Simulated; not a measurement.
# AlSn: energies, forces and stress near the listed structure, part 2 of 2

A set of self-consistent runs on AlSn under random distortions, further strains and shifts, distortions that keep the symmetry, other functionals, to map its energy surface near the listed cell.

DFT PBEsol, scalar-relativistic, plane waves, PAW. The steps go on from the part before.

## (4) Random moves and strain, cell strained

What differs from the listed cell: strain xx, yy, zz, yz, xz, xy = -1.0, -1.2, -4.1, -0.5, +0.9, -0.1 %; atoms moved by 0.06 Å root mean square, at most 0.06 Å.

Contents of input.yaml:

```yaml
crystal:
  lattice:
    - [4.1580976692, -0.0054155562, 0.0369013484]
    - [-2.0837388438, 3.594818609, -0.0358291582]
    - [0.0290671851, -0.0158067287, 3.1720599163]
  atoms:
    - { symbol: Al, position: [0.0092607201, -0.0040982861, -0.010136544] }
    - { symbol: Sn, position: [0.3240726099, 0.6707649561, 0.510136544] }
basis:
  ecutwfc: 420
kpoints:
  mp_grid: { grid: [10, 10, 12] }
hamiltonian:
  xc: pbesol
scf:
  occupations: { method: gaussian, width: 0.1 }
output:
  forces: true
  stress: true
  eigenvalues: true
```

Command:

```sh
dft run input.yaml --threads 1 --pin off --max-ram 1331MiB --backend cpu --events-out ev --progress --plain --runs-dir out
```

Output:

```text
Warning: RAYON_NUM_THREADS=1 ignored (pool sized by the plan → 1); use --threads N
Engine: dft, x86_64-unknown-linux-gnu
Pseudopotentials: kind: paw
Pseudopotential: Al, paw, valence charge 3, recommended cutoff 420 eV (normal), Al.paw
Pseudopotential: Sn, paw, valence charge 14, recommended cutoff 420 eV (normal), Sn.paw
Functional definition: PBEsol
  exchange = pbesol_x
  correlation = pbesol_c
Crystal: 2 atoms, lattice volume = 47.374 Å³
Basis set: ecut = 420 eV, 915 PW (Γ), exchange–correlation on 60×60×48 points (8 copies of the dense FFT grid, shifted against one another)
Bands: 13, of which v1, the nominal top of the filled ones, is band 9 counted from 1 (8 counted from 0)
Symmetry: 1 space group operations
Space group: P1 (ITA 1), of the structure as read, at distance tolerance 3.6e-5 Å
k-points: 604 of 1200 (time reversal used)
Non-local potential: Al, projectors of the file, l = 0: 2, l = 1: 2, l = 2: 1
Non-local potential: Sn, projectors of the file, l = 0: 2, l = 1: 2, l = 2: 2, l = 3: 2
PAW form: soft (Blöchl's): semilocal exchange-correlation on the pseudo side does not see the compensation charge
PAW frozen core: Al, regenerated for the run's functional, and the local potential with it (the file was generated under x = pbe(κ = 0.804, μ = 0.2195149727645171), c = pbe(β = 0.06672455060314922))
PAW frozen core: Sn, regenerated for the run's functional, and the local potential with it (the file was generated under x = pbe(κ = 0.804, μ = 0.2195149727645171), c = pbe(β = 0.06672455060314922))
PAW one-centre angular grid: Al, 110 points (default); XC on 64 Gauss nodes
PAW one-centre angular grid: Sn, 590 points (default); XC on 64 Gauss nodes
Initial density: superposition of atomic densities (neutral atoms: chi_scale 0, normalization atom), corrected by the library's trained network
Initial wavefunctions: pseudopotential atomic-orbital guess
Functional: x = pbesol(κ = 0.804, μ = 0.12345679012345678), c = pbesol(β = 0.046)
SCF iter   1: F=—  HF=-6473.911538 eV  |F-HF|=—  |Δ(HF+E_count)|=         —  Δρ=2.37e-3  dr2=3.35e-3  ethr=1.77e-3  ⟨swp⟩=5.6  Hψ=48514  notcnv=0
preconditioner: auto → none  [metal: Δε(μ)=0.005 eV  Ē_g=18.518 eV  σ=0.100 eV  W_gap=0.03  n_scr=8 (ndim 8)  ℏωp=22.2 eV  f_vac=0.000  D(μ)=0.80/eV (n_scr^D=2)  sad-step TF]
SCF iter   2: F=—  HF=-6473.910068 eV  |F-HF|=—  |Δ(HF+E_count)|=   1.47e-3  Δρ=1.48e-3  dr2=1.29e-3  ethr=1.97e-5  ⟨swp⟩=1.2  Hψ=12802  notcnv=0
SCF iter   3: F=—  HF=-6473.909769 eV  |F-HF|=—  |Δ(HF+E_count)|=   2.99e-4  Δρ=7.01e-4  dr2=1.78e-4  ethr=7.59e-6  ⟨swp⟩=2.0  Hψ=12708  notcnv=0
SCF iter   4: F=—  HF=-6473.909672 eV  |F-HF|=—  |Δ(HF+E_count)|=   9.65e-5  Δρ=2.58e-4  dr2=1.73e-5  ethr=1.05e-6  ⟨swp⟩=2.3  Hψ=11936  notcnv=0
SCF iter   5: F=—  HF=-6473.909664 eV  |F-HF|=—  |Δ(HF+E_count)|=   8.10e-6  Δρ=9.75e-5  dr2=3.38e-6  ethr=1.02e-7  ⟨swp⟩=2.0  Hψ=12707  notcnv=0
SCF iter   6: F=—  HF=-6473.909662 eV  |F-HF|=—  |Δ(HF+E_count)|=   1.75e-6  Δρ=3.44e-5  dr2=5.34e-7  ethr=1.99e-8  ⟨swp⟩=2.1  Hψ=10793  notcnv=0
SCF iter   7: F=-6473.909662 eV  HF=-6473.909662 eV  |F-HF|=6.16e-8  |Δ(HF+E_count)|=   2.39e-7  Δρ=1.22e-5  dr2=5.12e-8  ethr=5.88e-10  ⟨swp⟩=7.1  Hψ=39315  notcnv=0
SCF 1 converged in 7 iterations: F = -6473.909662 eV  dr2 = 5.12e-8
SCF converged after 7 iterations
Free energy (F): -6473.909662 eV
Harris-Foulkes:  -6473.909662 eV  (|F-HF|=6.16e-8)
Internal energy: -6473.905623 eV  (E = F + TS)
E sigma→0 (E₀):  -6473.907642 eV
Entropy (-TS):   -0.004039 eV (-2.020 meV/atom)
Fermi energy:    8.565748 eV
--- Per-component energies (eV) ---
  E_band       = -98.360729
  E_kinetic    = 209.802476
  E_local      = -1112.337433  (includes V_loc(G=0)·N_el)
  E_nonlocal   = -19.663523
  E_hartree    = 654.314345
  E_xc         = -418.341730
  E_vxc        = -125.749166  (∫ρ·V_xc dr)
  E_paw        = -4520.215701  (= ΣΔE_a)
  E_vpaw       = -359.051746  (= ΣTr[D̂ρ^β])
  E_aug_tail   = -0.000003  (compensation charges beyond the density's cutoff)
  E_ewald      = -1267.768032
  E_core_change = 0.303979  (= ΣΔE_core)
  E_smearing   = -0.004039  (= −TS)
  E_closure    = 0.000000  (closes the sum)
  Σ components = -6473.909662   (vs F -6473.909662, Δ=0.00e0)
--- Forces (eV/Å), atoms counted from 1 ---
  atom   1  Al    -0.47428296     0.17509851     0.14934268
  atom   2  Sn     0.47429545    -0.17510500    -0.14934482
  max |Σ_I F_I| component: 1.25e-5 eV/Å
--- Stress (GPa, compression-positive) ---
        2.246323      -1.539775      -0.663531
       -1.539775       1.342462       0.380585
       -0.663531       0.380585       1.891652
  P = ⅓ Tr σ = 1.8268 GPa (18.268 kbar)
--- Band table (eV; the first three rows and the last of 604) ---
  k-point 0: bands = ["-12.8573", "-12.6775", "-12.6739", "-12.6634", "-12.6553", "-2.3916", "7.8376", "8.2842", "9.2356", "11.2797", "11.7517", "11.8162", "13.9735"]
  k-point 1: bands = ["-12.8399", "-12.6786", "-12.6732", "-12.6682", "-12.6617", "-2.2853", "7.9497", "8.3976", "9.3035", "10.5019", "11.3666", "11.8391", "14.3458"]
  k-point 2: bands = ["-12.7922", "-12.6919", "-12.6800", "-12.6709", "-12.6703", "-1.9656", "8.2370", "8.4364", "8.7339", "9.6758", "11.6233", "12.0940", "14.6601"]
  k-point 603: bands = ["-12.7819", "-12.7552", "-12.6646", "-12.6398", "-12.5804", "2.9117", "4.1699", "5.0015", "6.0851", "9.7950", "11.0807", "12.3836", "12.7600"]
```

It took 18 s on 1 thread of an x86-64 CPU, shared host; peak memory 0.72 GiB.

## (5) Another functional, on a distorted cell: r2SCAN

Against the listed cell: strain xx, yy, zz, yz, xz, xy = -3.8, -3.8, -3.8, +0.0, +0.0, +0.0 %.

Contents of input.yaml:

```yaml
crystal:
  lattice:
    - [4.0399629772, 0.0, 0.0]
    - [-2.0199814885, 3.4987105685, 0.0]
    - [0.0, 0.0, 3.1822780735]
  atoms:
    - { symbol: Al, position: [0.0, 0.0, 0.0] }
    - { symbol: Sn, position: [0.33333333, 0.66666667, 0.5] }
basis:
  ecutwfc: 500
kpoints:
  mp_grid: { grid: [12, 12, 12] }
hamiltonian:
  xc: r2scan
scf:
  occupations: { method: gaussian, width: 0.1 }
output:
  forces: true
  stress: true
  eigenvalues: true
```

Command:

```sh
dft run input.yaml --threads 1 --pin off --max-ram 1331MiB --backend cpu --events-out ev --progress --plain --runs-dir out
```

Output:

```text
Warning: RAYON_NUM_THREADS=1 ignored (pool sized by the plan → 1); use --threads N
Engine: dft, x86_64-unknown-linux-gnu
Pseudopotentials: kind: paw
Pseudopotential: Al, paw, valence charge 3, recommended cutoff 500 eV (meta_gga), Al.paw
Pseudopotential: Sn, paw, valence charge 14, recommended cutoff 500 eV (meta_gga), Sn.paw
Functional definition: r2SCAN
  parameter k0 = 0.174
  parameter k1 = 0.065
  parameter a1 = 4.9479
  exchange = r2scan_x(k0 = k0, k1 = k1, a1 = a1)
  correlation = r2scan_c
Crystal: 2 atoms, lattice volume = 44.980 Å³
Basis set: ecut = 500 eV, 1157 PW (Γ), exchange–correlation on 120×120×96 points (64 copies of the dense FFT grid, shifted against one another)
Bands: 13, of which v1, the nominal top of the filled ones, is band 9 counted from 1 (8 counted from 0)
Symmetry: 12 space group operations
Space group: P-6m2 (ITA 187), of the structure as read, at distance tolerance 3.6e-5 Å
k-points: 133 of 1728 (time reversal used)
Non-local potential: Al, projectors of the file, l = 0: 2, l = 1: 2, l = 2: 1
Non-local potential: Sn, projectors of the file, l = 0: 2, l = 1: 2, l = 2: 2, l = 3: 2
PAW form: soft (Blöchl's): semilocal exchange-correlation on the pseudo side does not see the compensation charge
PAW frozen core: Al, regenerated for the run's functional (the file was generated under x = pbe(κ = 0.804, μ = 0.2195149727645171), c = pbe(β = 0.06672455060314922))
PAW frozen core: Sn, regenerated for the run's functional (the file was generated under x = pbe(κ = 0.804, μ = 0.2195149727645171), c = pbe(β = 0.06672455060314922))
PAW one-centre angular grid: Al, 302 points (default); XC on 160 Gauss nodes
PAW one-centre angular grid: Sn, 590 points (default); XC on 249 of its mesh's 2787 points in the sphere
Initial density: superposition of atomic densities (neutral atoms: chi_scale 0, normalization atom), corrected by the library's trained network
Initial wavefunctions: pseudopotential atomic-orbital guess
Functional: x = r2scan, c = r2scan; τ floored in thin density (d = 2e-4 eV/Å³)
SCF iter   1: F=—  HF=-6578.436043 eV  |F-HF|=—  |Δ(HF+E_count)|=         —  Δρ=5.25e-3  dr2=1.36e-2  dr2_τ=5.51e-3  ethr=1.77e-3  ⟨swp⟩=5.3  Hψ=10381  notcnv=0
preconditioner: auto → none  [metal: Δε(μ)=0.017 eV  Ē_g=19.736 eV  σ=0.100 eV  W_gap=0.10  n_scr=8 (ndim 8)  ℏωp=22.8 eV  f_vac=0.000  D(μ)=1.00/eV (n_scr^D=8)  sad-step TF]
SCF iter   2: F=—  HF=-6578.450620 eV  |F-HF|=—  |Δ(HF+E_count)|=   1.46e-2  Δρ=2.96e-3  dr2=5.21e-3  dr2_τ=2.25e-5  ethr=8.02e-5  ⟨swp⟩=2.6  Hψ=4160  notcnv=0  defer=71
SCF iter   3: F=—  HF=-6578.449861 eV  |F-HF|=—  |Δ(HF+E_count)|=   7.58e-4  Δρ=7.58e-4  dr2=1.60e-4  dr2_τ=9.75e-6  ethr=3.07e-5  ⟨swp⟩=2.0  Hψ=2056  notcnv=0  defer=71
SCF iter   4: F=—  HF=-6578.449827 eV  |F-HF|=—  |Δ(HF+E_count)|=   3.38e-5  Δρ=1.24e-4  dr2=6.29e-6  dr2_τ=7.25e-8  ethr=9.44e-7  ⟨swp⟩=2.0  Hψ=2766  notcnv=0  defer=71
SCF iter   5: F=—  HF=-6578.449835 eV  |F-HF|=—  |Δ(HF+E_count)|=   7.33e-6  Δρ=2.77e-5  dr2=7.21e-7  dr2_τ=4.57e-9  ethr=3.70e-8  ⟨swp⟩=2.1  Hψ=2172  notcnv=0  defer=71
SCF iter   6: F=-6578.449834 eV  HF=-6578.449834 eV  |F-HF|=1.04e-8  |Δ(HF+E_count)|=   1.13e-7  Δρ=9.40e-6  dr2=5.07e-8  dr2_τ=5.16e-10  ethr=5.88e-10  ⟨swp⟩=7.8  Hψ=8899  notcnv=0
SCF 1 converged in 6 iterations: F = -6578.449834 eV  dr2 = 5.07e-8
SCF converged after 6 iterations
Free energy (F): -6578.449834 eV
Harris-Foulkes:  -6578.449834 eV  (|F-HF|=1.04e-8)
Internal energy: -6578.444851 eV  (E = F + TS)
E sigma→0 (E₀):  -6578.447343 eV
Entropy (-TS):   -0.004983 eV (-2.492 meV/atom)
Fermi energy:    9.292382 eV
--- Per-component energies (eV) ---
  E_band       = -96.451563
  E_kinetic    = 210.701154
  E_local      = -1069.141064  (includes V_loc(G=0)·N_el)
  E_nonlocal   = -22.403144
  E_hartree    = 640.506895
  E_xc         = -411.528036
  E_vxc        = -136.048896  (∫ρ·V_xc dr)
  E_paw        = -4633.158138  (= ΣΔE_a)
  E_vpaw       = -368.555480  (= ΣTr[D̂ρ^β])
  E_aug_tail   = -0.000001  (compensation charges beyond the density's cutoff)
  E_vtau       = 7.981206  (kinetic-family band-sum trace: ∫τ·v_τ [+ j·A + Jᵃ·Aᵃ] dr)
  E_ewald      = -1294.097729
  E_core_change = 0.675212  (= ΣΔE_core)
  E_smearing   = -0.004983  (= −TS)
  E_closure    = 0.000000  (closes the sum)
  Σ components = -6578.449834   (vs F -6578.449834, Δ=0.00e0)
--- Forces (eV/Å), atoms counted from 1 ---
  atom   1  Al     0.00000000     0.00000000     0.00000000
  atom   2  Sn     0.00000000    -0.00000000     0.00000000
  max |Σ_I F_I| component: 7.40e-17 eV/Å
--- Stress (GPa, compression-positive) ---
        7.004658      -0.000000       0.000000
       -0.000000       7.004658       0.000000
        0.000000       0.000000       4.121399
  P = ⅓ Tr σ = 6.0436 GPa (60.436 kbar)
--- Band table (eV; the first three rows and the last of 133) ---
  k-point 0: bands = ["-12.9453", "-12.7622", "-12.7622", "-12.7451", "-12.7451", "-2.5618", "8.9169", "8.9169", "10.9986", "12.3324", "12.6383", "12.6383", "15.1193"]
  k-point 1: bands = ["-12.9275", "-12.7613", "-12.7613", "-12.7521", "-12.7521", "-2.4497", "9.0384", "9.0384", "10.9323", "11.0988", "12.7297", "12.7297", "15.9631"]
  k-point 2: bands = ["-12.8788", "-12.7719", "-12.7719", "-12.7584", "-12.7584", "-2.1127", "8.8132", "9.3985", "9.3985", "11.3766", "12.9995", "12.9995", "16.3619"]
  k-point 132: bands = ["-12.8695", "-12.8645", "-12.7366", "-12.7269", "-12.6544", "3.8367", "4.8943", "5.4992", "6.8119", "8.0776", "9.3159", "18.1524", "18.7826"]
```

Run time: 6.7 s. Hardware: 1 thread of an x86-64 CPU, shared host; peak memory 0.52 GiB.

## (6) All points side by side

What follows sums up all 2 parts.

| step | case | energy (meV/atom) | pressure (GPa) | largest force (eV/Å) | gap on the mesh (eV) |
| --- | --- | --- | --- | --- | --- |
| 2 | a change within the space group | +0.0 | -2.8 | 0.00 | 0.00 |
| 3 | a distortion of lower symmetry | +121.8* | -2.4 | 0.63 | 0.00 |
| 4 | random moves and strain, cell strained | +0.9* | 1.8 | 0.53 | 0.00 |
| 5 | another functional, on a distorted cell: r2SCAN | n/a | 6.0 | 0.00 | 0.00 |

Energies are counted from step 2, with the smearing taken to zero; a star marks another k mesh, which can shift energies by itself, so starred rows don't rank against the others. Other atoms or functionals have another zero of energy (n/a). A gap of 0.00 means none on the mesh at this level.

In words: Among the distorted cells of the listed formula and level the largest force, 0.63 eV/Å, comes in step 3, shared by 2 atoms. The distorted cells of the listed formula and level show no gap on the mesh.
